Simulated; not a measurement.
# BN: one atom moved over a plane and further scans

This session takes BN and sets out to map the energy of atom 1 (B) over a plane and compute energies and forces of randomly disturbed cells.

Computed with an electronic-structure code (DFT PBE, scalar-relativistic, plane waves, PAW, unless a step's input says otherwise).

1 further run of the same task is left out (set aside as unsound or not needed). Runs told in other sessions of the task aren't counted.

**1. Starting point**

The structure is cubic, space group F-43m (No. 216). Conventional cell: a = 3.625 Å, b = 3.625 Å, c = 3.625 Å, α = 90.00°, β = 90.00°, γ = 90.00°. B (site symmetry -43m) is surrounded by 4 N at 1.57 Å. Around N (site symmetry -43m) lie 4 B at 1.57 Å.

Coordinates:

```cif
data_structure
_symmetry_space_group_name_H-M 'P 1'
_symmetry_Int_Tables_number 1
_cell_length_a 2.5630
_cell_length_b 2.5630
_cell_length_c 2.5630
_cell_angle_alpha 60.000
_cell_angle_beta 60.000
_cell_angle_gamma 60.000
_cell_volume 11.91
loop_
_atom_site_label
_atom_site_type_symbol
_atom_site_fract_x
_atom_site_fract_y
_atom_site_fract_z
_atom_site_occupancy
B1 B 0.00000 0.00000 0.00000 1
N1 N 0.75000 0.75000 0.75000 1
```

It goes back to an entry of the Materials Project.

This cell was relaxed beforehand with the same method: volume 5.95 Å³/atom, gap on the mesh 4.46 eV.

**2. Zero of energy**

The reference gives a free energy of -542.2757 eV, pressure -0.01 GPa, largest force 0.000 eV/Å and gap on the mesh 4.46 eV. It was computed beforehand with the settings of the runs below.

**3. The scan: one atom moved over a plane**

Atom 1 (B) is moved by p along (0.000, 1.000, 0.000) and q along (0.000, 0.000, 1.000) (Å), all else fixed; its images in the other cells move with it. Points alike by symmetry are run once.

**4. At p = -0.450, q = -0.450**

The input, input.yaml:

```yaml
crystal:
  lattice:
    - [0.0, 1.8123485134, 1.8123485134]
    - [1.8123485134, 0.0, 1.8123485134]
    - [1.8123485134, 1.8123485134, 0.0]
  atoms:
    - { symbol: B, position: [-0.2482966144, 0.0, 0.0] }
    - { symbol: "N", position: [0.75, 0.75, 0.75] }
basis:
  ecutwfc: 420
kpoints:
  mp_grid: { grid: [12, 12, 12] }
hamiltonian:
  xc: pbe
scf:
  occupations: { method: gaussian, width: 0.05 }
output:
  forces: true
  stress: true
  eigenvalues: true
```

Started as:

```bash
$ dft run input.yaml --threads 2 --pin off --max-ram 5120MiB --backend cpu --events-out ev --progress --plain --runs-dir out
```

The program printed, shortened:

```text
Warning: RAYON_NUM_THREADS=2 ignored (pool sized by the plan → 2); use --threads N
[...]
Pseudopotentials: kind: paw
Pseudopotential: B, paw, valence charge 3, recommended cutoff 420 eV (normal), B.paw
Pseudopotential: N, paw, valence charge 5, recommended cutoff 420 eV (normal), N.paw
Functional definition: PBE
[...]
Crystal: 2 atoms, lattice volume = 11.906 Å³
Basis set: ecut = 420 eV, 259 PW (Γ), exchange–correlation on 36×36×36 points (8 copies of the dense FFT grid, shifted against one another)
Bands: 8, of which v1, the nominal top of the filled ones, is band 4 counted from 1 (3 counted from 0)
Symmetry: 2 space group operations
Space group: Cm (ITA 8), of the structure as read, at distance tolerance 2.3e-5 Å
k-points: 476 of 1728 (time reversal used)
[...]
SCF iter   1: F=—  HF=-537.441281 eV  |F-HF|=—  |Δ(HF+E_count)|=         —  Δρ=1.63e-2  dr2=1.20e-2  ethr=1.77e-3  ⟨swp⟩=4.0  Hψ=24515  notcnv=0
[...]
SCF iter   6: F=-537.442483 eV  HF=-537.442483 eV  |F-HF|=6.80e-10  |Δ(HF+E_count)|=   1.08e-7  Δρ=6.52e-6  dr2=2.33e-9  ethr=9.33e-10  ⟨swp⟩=3.0  Hψ=17525  notcnv=0
[...]
SCF converged after 6 iterations
Free energy (F): -537.442483 eV
[...]
E sigma→0 (E₀):  -537.442483 eV
Fermi energy:    11.896357 eV
[...]
--- Forces (eV/Å), atoms counted from 1 ---
  atom   1  B     20.56521533    11.42374464    11.42374464
  atom   2  N    -20.56526300   -11.42375977   -11.42375977
[...]
--- Stress (GPa, compression-positive) ---
      222.525563      59.030317      59.030317
       59.030360      78.085747      79.069431
       59.030360      79.069431      78.085747
  P = ⅓ Tr σ = 126.2324 GPa (1262.324 kbar)
--- Band table (eV; the first three rows and the last of 476) ---
  k-point 0: bands = ["-9.3206", "5.6943", "11.1191", "11.5938", "18.3444", "19.0722", "22.9170", "27.9685"]
[...]
```

It took 2.8 s on 2 threads of Arm Neoverse V1, shared host; peak memory 0.34 GiB.

**5. At p = -0.450, q = 0.000**

input.yaml: that of step 4 with these lines changed.

```diff
@@ -6,3 +6,3 @@
   atoms:
-    - { symbol: B, position: [-0.2482966144, 0.0, 0.0] }
+    - { symbol: B, position: [-0.1241483072, 0.1241483072, -0.1241483072] }
     - { symbol: "N", position: [0.75, 0.75, 0.75] }
```

Started as:

```bash
$ dft run input.yaml --threads 2 --pin off --max-ram 5120MiB --backend cpu --events-out ev --progress --plain --runs-dir out
```

The program printed, shortened:

```text
[...]
SCF converged after 6 iterations
Free energy (F): -540.377990 eV
[...]
E sigma→0 (E₀):  -540.377990 eV
Fermi energy:    12.946707 eV
[...]
--- Forces (eV/Å), atoms counted from 1 ---
  atom   1  B     -0.00000000     6.37916810     0.00000000
  atom   2  N     -0.00000000    -6.37916623    -0.00000000
[...]
--- Stress (GPa, compression-positive) ---
       55.734429       0.000000       8.772495
        0.000000      36.308582       0.000000
        8.772495       0.000000      55.734429
  P = ⅓ Tr σ = 49.2591 GPa (492.591 kbar)
--- Band table (eV; the first three rows and the last of 280) ---
  k-point 0: bands = ["-9.1893", "6.2451", "12.0423", "12.1766", "18.3045", "20.7051", "21.3990", "25.3906"]
[...]
```

Wall time 1.6 s (2 threads of Arm Neoverse V1, shared host); peak memory 0.3 GiB.

**6. At p = -0.450, q = -0.225**

input.yaml: that of step 5 with these lines changed.

```diff
@@ -6,3 +6,3 @@
   atoms:
-    - { symbol: B, position: [-0.1241483072, 0.1241483072, -0.1241483072] }
+    - { symbol: B, position: [-0.1862224608, 0.0620741536, -0.0620741536] }
     - { symbol: "N", position: [0.75, 0.75, 0.75] }
```

Started as:

```bash
$ dft run input.yaml --threads 2 --pin off --max-ram 5120MiB --backend cpu --events-out ev --progress --plain --runs-dir out
```

The program printed, shortened:

```text
Warning: RAYON_NUM_THREADS=2 ignored (pool sized by the plan → 2); use --threads N
[...]
[... 4 set-up lines as earlier in the session ...]
[...]
Crystal: 2 atoms, lattice volume = 11.906 Å³
Basis set: ecut = 420 eV, 259 PW (Γ), exchange–correlation on 36×36×36 points (8 copies of the dense FFT grid, shifted against one another)
Bands: 8, of which v1, the nominal top of the filled ones, is band 4 counted from 1 (3 counted from 0)
Symmetry: 1 space group operations
Space group: P1 (ITA 1), of the structure as read, at distance tolerance 2.3e-5 Å
k-points: 868 of 1728 (time reversal used)
[...]
SCF iter   1: F=—  HF=-539.579664 eV  |F-HF|=—  |Δ(HF+E_count)|=         —  Δρ=1.03e-2  dr2=6.20e-3  ethr=1.77e-3  ⟨swp⟩=3.9  Hψ=44442  notcnv=0
[...]
SCF iter   6: F=-539.580672 eV  HF=-539.580672 eV  |F-HF|=9.26e-10  |Δ(HF+E_count)|=   2.91e-8  Δρ=3.42e-6  dr2=4.40e-10  ethr=1.88e-10  ⟨swp⟩=2.3  Hψ=26829  notcnv=0
[...]
SCF converged after 6 iterations
Free energy (F): -539.580672 eV
[...]
E sigma→0 (E₀):  -539.580672 eV
Fermi energy:    12.387637 eV
[...]
--- Forces (eV/Å), atoms counted from 1 ---
  atom   1  B      9.33556970     7.47589115     6.91098404
  atom   2  N     -9.33557000    -7.47589206    -6.91098597
[...]
--- Stress (GPa, compression-positive) ---
       97.613004      16.416208      25.325085
       16.415901      48.505583      47.386529
       25.325259      47.386851      66.722476
  P = ⅓ Tr σ = 70.9470 GPa (709.470 kbar)
--- Band table (eV; the first three rows and the last of 868) ---
  k-point 0: bands = ["-9.2375", "6.1527", "11.7608", "11.9281", "18.2422", "20.4736", "21.5019", "26.2557"]
[...]
```

It took 4.8 s on 2 threads of Arm Neoverse V1, shared host; peak memory 0.41 GiB.

**7. Point p = -0.225, q = 0.000**

input.yaml: that of step 6 with these lines changed.

```diff
@@ -6,3 +6,3 @@
   atoms:
-    - { symbol: B, position: [-0.1862224608, 0.0620741536, -0.0620741536] }
+    - { symbol: B, position: [-0.0620741536, 0.0620741536, -0.0620741536] }
     - { symbol: "N", position: [0.75, 0.75, 0.75] }
```

Started as:

```bash
$ dft run input.yaml --threads 2 --pin off --max-ram 5120MiB --backend cpu --events-out ev --progress --plain --runs-dir out
```

The program printed, shortened:

```text
Warning: RAYON_NUM_THREADS=2 ignored (pool sized by the plan → 2); use --threads N
[...]
[... 4 set-up lines as earlier in the session ...]
[...]
Crystal: 2 atoms, lattice volume = 11.906 Å³
Basis set: ecut = 420 eV, 259 PW (Γ), exchange–correlation on 36×36×36 points (8 copies of the dense FFT grid, shifted against one another)
Bands: 8, of which v1, the nominal top of the filled ones, is band 4 counted from 1 (3 counted from 0)
Symmetry: 4 space group operations
Space group: Imm2 (ITA 44), of the structure as read, at distance tolerance 2.3e-5 Å
k-points: 280 of 1728 (time reversal used)
[...]
SCF iter   1: F=—  HF=-541.708974 eV  |F-HF|=—  |Δ(HF+E_count)|=         —  Δρ=3.22e-3  dr2=5.26e-4  ethr=1.77e-3  ⟨swp⟩=4.2  Hψ=14262  notcnv=0
[...]
SCF iter   6: F=-541.709518 eV  HF=-541.709518 eV  |F-HF|=1.83e-10  |Δ(HF+E_count)|=   8.98e-9  Δρ=1.38e-6  dr2=1.29e-10  ethr=6.52e-11  ⟨swp⟩=1.2  Hψ=6739  notcnv=0
[...]
SCF converged after 6 iterations
Free energy (F): -541.709518 eV
[...]
E sigma→0 (E₀):  -541.709518 eV
Fermi energy:    13.612695 eV
[...]
--- Forces (eV/Å), atoms counted from 1 ---
  atom   1  B     -0.00000000     4.74943145     0.00000000
  atom   2  N      0.00000000    -4.74943559    -0.00000000
[...]
--- Stress (GPa, compression-positive) ---
       16.080401       0.000000       4.684481
        0.000000       9.936589       0.000000
        4.684481       0.000000      16.080401
  P = ⅓ Tr σ = 14.0325 GPa (140.325 kbar)
--- Band table (eV; the first three rows and the last of 280) ---
  k-point 0: bands = ["-9.1267", "8.6861", "11.4509", "12.3103", "19.1289", "19.2359", "21.3806", "22.1957"]
[...]
```

It took 1.5 s on 2 threads of Arm Neoverse V1, shared host; peak memory 0.3 GiB.

**8. At p = -0.225, q = -0.225**

input.yaml: that of step 7 with these lines changed.

```diff
@@ -6,3 +6,3 @@
   atoms:
-    - { symbol: B, position: [-0.0620741536, 0.0620741536, -0.0620741536] }
+    - { symbol: B, position: [-0.1241483072, 0.0, 0.0] }
     - { symbol: "N", position: [0.75, 0.75, 0.75] }
```

Started as:

```bash
$ dft run input.yaml --threads 2 --pin off --max-ram 5120MiB --backend cpu --events-out ev --progress --plain --runs-dir out
```

The program printed, shortened:

```text
[...]
SCF converged after 6 iterations
Free energy (F): -541.090752 eV
[...]
E sigma→0 (E₀):  -541.090752 eV
Fermi energy:    13.219484 eV
[...]
--- Forces (eV/Å), atoms counted from 1 ---
  atom   1  B      4.77139340     5.23694052     5.23694052
  atom   2  N     -4.77138732    -5.23694250    -5.23694250
[...]
--- Stress (GPa, compression-positive) ---
       38.269918       8.714541       8.714541
        8.714483      26.120165      29.211197
        8.714483      29.211197      26.120165
  P = ⅓ Tr σ = 30.1701 GPa (301.701 kbar)
--- Band table (eV; the first three rows and the last of 476) ---
  k-point 0: bands = ["-9.1688", "7.9108", "11.4336", "12.3233", "19.0508", "19.7285", "20.5478", "23.7616"]
[...]
```

Wall time 2.5 s (2 threads of Arm Neoverse V1, shared host); peak memory 0.34 GiB.

**9. The scan collected**

Energy above the undisturbed cell in eV/cell; points alike by symmetry are filled in, and a dash was not computed:

```csv
p \ q,-0.450,-0.225,0.000,0.225,0.450
-0.450,4.833,2.695,1.898,2.695,4.833
-0.225,2.695,1.185,0.566,1.185,2.695
0.000,1.898,0.566,0.000,0.566,1.898
0.225,2.695,1.185,0.566,1.185,2.695
0.450,4.833,2.695,1.898,2.695,4.833
```

Pressure in GPa:

| p \ q | -0.450 | -0.225 | 0.000 | 0.225 | 0.450 |
| --- | --- | --- | --- | --- | --- |
| -0.450 | 126.2 | 70.9 | 49.3 | 70.9 | 126.2 |
| -0.225 | 70.9 | 30.2 | 14.0 | 30.2 | 70.9 |
| 0.000 | 49.3 | 14.0 | 0.0 | 14.0 | 49.3 |
| 0.225 | 70.9 | 30.2 | 14.0 | 30.2 | 70.9 |
| 0.450 | 126.2 | 70.9 | 49.3 | 70.9 | 126.2 |

Gap on the mesh in eV:

| p \ q | -0.450 | -0.225 | 0.000 | 0.225 | 0.450 |
| --- | --- | --- | --- | --- | --- |
| -0.450 | 0.61 | 0.64 | 1.28 | 0.64 | 0.61 |
| -0.225 | 0.64 | 1.79 | 2.61 | 1.79 | 0.64 |
| 0.000 | 1.28 | 2.61 | 4.46 | 2.61 | 1.28 |
| 0.225 | 0.64 | 1.79 | 2.61 | 1.79 | 0.64 |
| 0.450 | 0.61 | 0.64 | 1.28 | 0.64 | 0.61 |

**10. Zero of energy**

The cell is repeated 4 times, 8 atoms in all. The reference gives a free energy of -2169.1028 eV, pressure -0.01 GPa, largest force 0.000 eV/Å and gap on the mesh 4.46 eV. It was computed beforehand with the settings of the runs below.

**11. Setting up rattled cells**

All atoms are moved at random with no net shift, in some cells together with a random strain.

**12. Point rms move = 0.045 Å**

The input, input.yaml:

```yaml
crystal:
  lattice:
    - [3.5104671619, 0.019213119, -0.0469812089]
    - [-0.019213119, -3.5741471469, 0.0202811359]
    - [0.0469812089, 0.0202811359, -3.714393881]
  atoms:
    - { symbol: B, position: [-0.0089258641, 0.004310117, -0.0159589033] }
    - { symbol: B, position: [0.5093843416, 0.4949627084, 0.005676761] }
    - { symbol: B, position: [0.5049868027, 0.0065503411, 0.490279411] }
    - { symbol: B, position: [0.0041306056, 0.5071905825, 0.5105327862] }
    - { symbol: "N", position: [0.7494421389, 0.7532562996, 0.7625847124] }
    - { symbol: "N", position: [0.2522749038, 0.2423189585, 0.7484135387] }
    - { symbol: "N", position: [0.2460317102, 0.7475704696, 0.2548583695] }
    - { symbol: "N", position: [0.7426753613, 0.2438405234, 0.2436133244] }
basis:
  ecutwfc: 420
kpoints:
  mp_grid: { grid: [6, 6, 6] }
hamiltonian:
  xc: pbe
scf:
  occupations: { method: gaussian, width: 0.05 }
output:
  forces: true
  stress: true
  eigenvalues: true
```

Started as:

```bash
$ dft run input.yaml --threads 2 --pin off --max-ram 5120MiB --backend cpu --events-out ev --progress --plain --runs-dir out
```

The program printed, shortened:

```text
Warning: RAYON_NUM_THREADS=2 ignored (pool sized by the plan → 2); use --threads N
[...]
[... 4 set-up lines as earlier in the session ...]
[...]
Crystal: 8 atoms, lattice volume = 46.594 Å³
Basis set: ecut = 420 eV, 919 PW (Γ), exchange–correlation on 48×48×50 points (8 copies of the dense FFT grid, shifted against one another)
Bands: 24, of which v1, the nominal top of the filled ones, is band 16 counted from 1 (15 counted from 0)
[... 1 set-up line as earlier in the session ...]
Space group: P1 (ITA 1), of the structure as read, at distance tolerance 3.6e-5 Å
k-points: 112 of 216 (time reversal used)
[...]
SCF converged after 6 iterations
Free energy (F): -2168.555402 eV
[...]
E sigma→0 (E₀):  -2168.555402 eV
Fermi energy:    13.499257 eV
[...]
--- Forces (eV/Å), atoms counted from 1 ---
  atom   1  B      1.19888018     0.50556585    -2.03898203
  atom   2  B     -1.67585512    -0.45649478     0.06176438
  atom   3  B     -1.14228360     1.27680710    -0.81852122
  atom   4  B     -0.22617369     0.69016376     0.81093113
  atom   5  N     -0.12970582     0.75456322     1.99496443
  atom   6  N      0.01422728    -1.39748744     0.18884549
  atom   7  N      0.48780432    -0.17499988     0.51486793
  atom   8  N      1.47311148    -1.19812920    -0.71386502
[...]
--- Stress (GPa, compression-positive) ---
       25.972832      -6.448184      11.357992
       -6.448185      17.019527       3.693688
       11.358013       3.693719      -9.321578
  P = ⅓ Tr σ = 11.2236 GPa (112.236 kbar)
--- Band table (eV; the first three rows and the last of 112) ---
[... band rows left out ...]
[...]
```

Run time: 5.5 s. Hardware: 2 threads of Arm Neoverse V1, shared host; peak memory 0.39 GiB.

**13. At rms move = 0.045 Å**

The input, input.yaml:

```yaml
crystal:
  lattice:
    - [3.6479305126, -0.0484992343, -0.0286362184]
    - [0.0484992343, -3.6702777664, -0.0660254617]
    - [0.0286362184, -0.0660254617, -3.7276408078]
  atoms:
    - { symbol: B, position: [-0.0051909257, 0.0014514219, 0.0104502483] }
    - { symbol: B, position: [0.5047819163, 0.5014881828, -0.0117762851] }
    - { symbol: B, position: [0.497291685, 0.0056840446, 0.5134812117] }
    - { symbol: B, position: [-0.0022301653, 0.5022913976, 0.5098230474] }
    - { symbol: "N", position: [0.7487823014, 0.7493565206, 0.7436933395] }
    - { symbol: "N", position: [0.2451182269, 0.249726345, 0.7312818393] }
    - { symbol: "N", position: [0.256886511, 0.7498268796, 0.2520168421] }
    - { symbol: "N", position: [0.7545604502, 0.2401752078, 0.2510297569] }
basis:
  ecutwfc: 420
kpoints:
  mp_grid: { grid: [6, 6, 6] }
hamiltonian:
  xc: pbe
scf:
  occupations: { method: gaussian, width: 0.05 }
output:
  forces: true
  stress: true
  eigenvalues: true
```

Started as:

```bash
$ dft run input.yaml --threads 2 --pin off --max-ram 5120MiB --backend cpu --events-out ev --progress --plain --runs-dir out
```

The program printed, shortened:

```text
Warning: RAYON_NUM_THREADS=2 ignored (pool sized by the plan → 2); use --threads N
[...]
[... 4 set-up lines as earlier in the session ...]
[...]
Crystal: 8 atoms, lattice volume = 49.882 Å³
Basis set: ecut = 420 eV, 975 PW (Γ), exchange–correlation on 50×50×50 points (8 copies of the dense FFT grid, shifted against one another)
Bands: 24, of which v1, the nominal top of the filled ones, is band 16 counted from 1 (15 counted from 0)
[... 1 set-up line as earlier in the session ...]
Space group: P1 (ITA 1), of the structure as read, at distance tolerance 3.7e-5 Å
k-points: 112 of 216 (time reversal used)
[...]
SCF converged after 6 iterations
Free energy (F): -2168.526723 eV
[...]
E sigma→0 (E₀):  -2168.526723 eV
Fermi energy:    12.404785 eV
[...]
--- Forces (eV/Å), atoms counted from 1 ---
  atom   1  B      1.03961004     0.46900758     0.57958596
  atom   2  B     -0.41672735     0.25819908    -1.36030447
  atom   3  B      0.34178525     0.70243393     2.12245244
  atom   4  B      0.42011170    -0.07043725     1.93205913
  atom   5  N      0.02177332    -0.04538670    -1.25221322
  atom   6  N      0.23368639    -0.09023973    -2.87058683
  atom   7  N     -0.75953841     0.12801891     0.55427490
  atom   8  N     -0.88069256    -1.35160376     0.29472101
[...]
--- Stress (GPa, compression-positive) ---
       -7.610690      10.189204       4.885662
       10.189211     -10.256751     -12.562840
        4.885669     -12.562844     -20.612705
  P = ⅓ Tr σ = -12.8267 GPa (-128.267 kbar)
--- Band table (eV; the first three rows and the last of 112) ---
[... band rows left out ...]
[...]
```

It took 6.5 s on 2 threads of Arm Neoverse V1, shared host; peak memory 0.4 GiB.

**14. rms move = 0.193 Å**

The input, input.yaml:

```yaml
crystal:
  lattice:
    - [3.5653008077, -0.0316413214, -0.0871982262]
    - [0.0316413214, -3.7567740128, -0.0443163618]
    - [0.0871982262, -0.0443163618, -3.4787401632]
  atoms:
    - { symbol: B, position: [0.0585351483, 0.0380839688, -0.0144365681] }
    - { symbol: B, position: [0.4666366707, 0.4636449702, -0.0065123333] }
    - { symbol: B, position: [0.4858435408, -0.0453147365, 0.5206598747] }
    - { symbol: B, position: [-0.0717530587, 0.5257783516, 0.4934983884] }
    - { symbol: "N", position: [0.7851922168, 0.7871408951, 0.7665169083] }
    - { symbol: "N", position: [0.238020094, 0.2180781204, 0.7232016904] }
    - { symbol: "N", position: [0.2724708429, 0.7713487405, 0.2462159326] }
    - { symbol: "N", position: [0.765054545, 0.2412396898, 0.270856107] }
basis:
  ecutwfc: 420
kpoints:
  mp_grid: { grid: [6, 6, 6] }
hamiltonian:
  xc: pbe
scf:
  occupations: { method: gaussian, width: 0.05 }
output:
  forces: true
  stress: true
  eigenvalues: true
```

Started as:

```bash
$ dft run input.yaml --threads 2 --pin off --max-ram 5120MiB --backend cpu --events-out ev --progress --plain --runs-dir out
```

The program printed, shortened:

```text
[...]
SCF converged after 6 iterations
Free energy (F): -2163.863774 eV
[...]
E sigma→0 (E₀):  -2163.863774 eV
Fermi energy:    13.391238 eV
[...]
--- Forces (eV/Å), atoms counted from 1 ---
  atom   1  B     -7.76801895     6.13485035    -7.30345519
  atom   2  B      3.31441115    -2.22040407    -1.66063447
  atom   3  B      3.67286056    -3.55941010     1.29592515
  atom   4  B      5.12985826     0.70242843     0.17907909
  atom   5  N     -4.11592789     4.50516279     0.75028049
  atom   6  N      5.11518903    -8.70927300     2.40020976
  atom   7  N     -2.40060627     4.83828485     1.21693850
  atom   8  N     -2.94775029    -1.69166112     3.12164057
[...]
--- Stress (GPa, compression-positive) ---
       32.778873      -0.717606      33.920973
       -0.717584       1.785537     -24.268022
       33.920956     -24.268145      52.774299
  P = ⅓ Tr σ = 29.1129 GPa (291.129 kbar)
--- Band table (eV; the first three rows and the last of 112) ---
  k-point 0: bands = ["-9.1464", "-4.2465", "-3.0997", "-2.9941", "1.8924", "2.2996", "3.0429", "5.6153", "5.8254", "6.5164", "6.6097", "7.3284", "8.0416", "10.2774", "11.6999", "12.4896", "14.2928", "15.0190", "15.9985", "17.9688", "19.2475", "19.6252", "20.4604"]
[...]
```

Run time: 5.7 s. Hardware: 2 threads of Arm Neoverse V1, shared host; peak memory 0.39 GiB.

(Continued in part 2 of 2.)
